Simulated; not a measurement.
**TaVN2 under changes of volume**

One of the cells (9.990 Å³/atom); the others are scaled copies at fixed shape and fractional positions:

```
Ta V N
1.0
     3.04987    0.00000    0.00000
     0.00000    3.04987    0.00000
     0.00000    0.00000    4.29606
Ta V N
1 1 2
Direct
  0.00000 0.00000 0.00000
  0.50000 0.50000 0.50000
  0.50000 0.50000 0.00000
  0.00000 0.00000 0.50000
```

The cell comes from a database or a generator and needn't be the stable form of this composition.

| Quantity | Value |
| --- | --- |
| Program | unnamed code |
| Functional | r2SCAN |
| Potentials or basis | built-in PAW |
| Cutoff | 500 eV (not typed: the program's choice for these potentials) |
| k mesh | 9 × 9 × 6 |
| Occupations | fermi-dirac, width 0.05 eV |
| Spin | collinear spin, ferromagnetic start |
| Starting moments | [0.0, 2.0, 0.0, 0.0] μB |

```csv
volume (Å³/atom),energy over the lowest point (meV/atom),pressure (GPa),moment (μB per cell)
9.391,38.70,21.4,1.67
9.591,17.21,13.5,1.72
9.790,4.82,7.1,1.87
9.990,0.00,1.0,1.97
10.190,1.97,-4.3,2.09
10.390,10.46,-9.5,2.14
10.590,?,?,?
```

Task: What does the run at 10.590 Å³/atom give?

Result: Energy over the lowest point 25.24 meV/atom; pressure -14.2 GPa; moment 2.17 μB per cell.

Worked out: A Birch-Murnaghan fit of order 3 (a polynomial in V^(-2/3)) to the other rows has its minimum at 10.02 Å³/atom with B0 = V·E''(V) = 274 GPa and B' = 4.8 at fixed shape and positions, which overstates the stiffness. It gives 24.30 meV/atom at 10.590 Å³/atom, against the run's 25.24, and -dE/dV = -13.2 GPa, against -14.2. A parabola through the other rows of the moment, of slope 0.433 μB per Å³/atom there, extrapolates to 2.25 μB, against the run's 2.17.

Energies are extrapolated to zero smearing.

Caveats: the magnetic or orbital state may not be the lowest; the PAW data sets come from PBE, with cores solved anew for the run's functional, which leaves a small shift of forces and pressure.

Run times: 7 timed runs behind this (r2SCAN single point; inputs of 4 atoms) needed 19 to 21 s of wall time each (median 19 s), on 2 threads of AMD EPYC 7R43 (Zen 3). Launch command: `dft run input.yaml --threads 2 --pin off --max-ram 5632MiB --backend cpu --events-out ev --progress --plain --runs-dir out`. The hosts were shared with other jobs. The program was a development build.
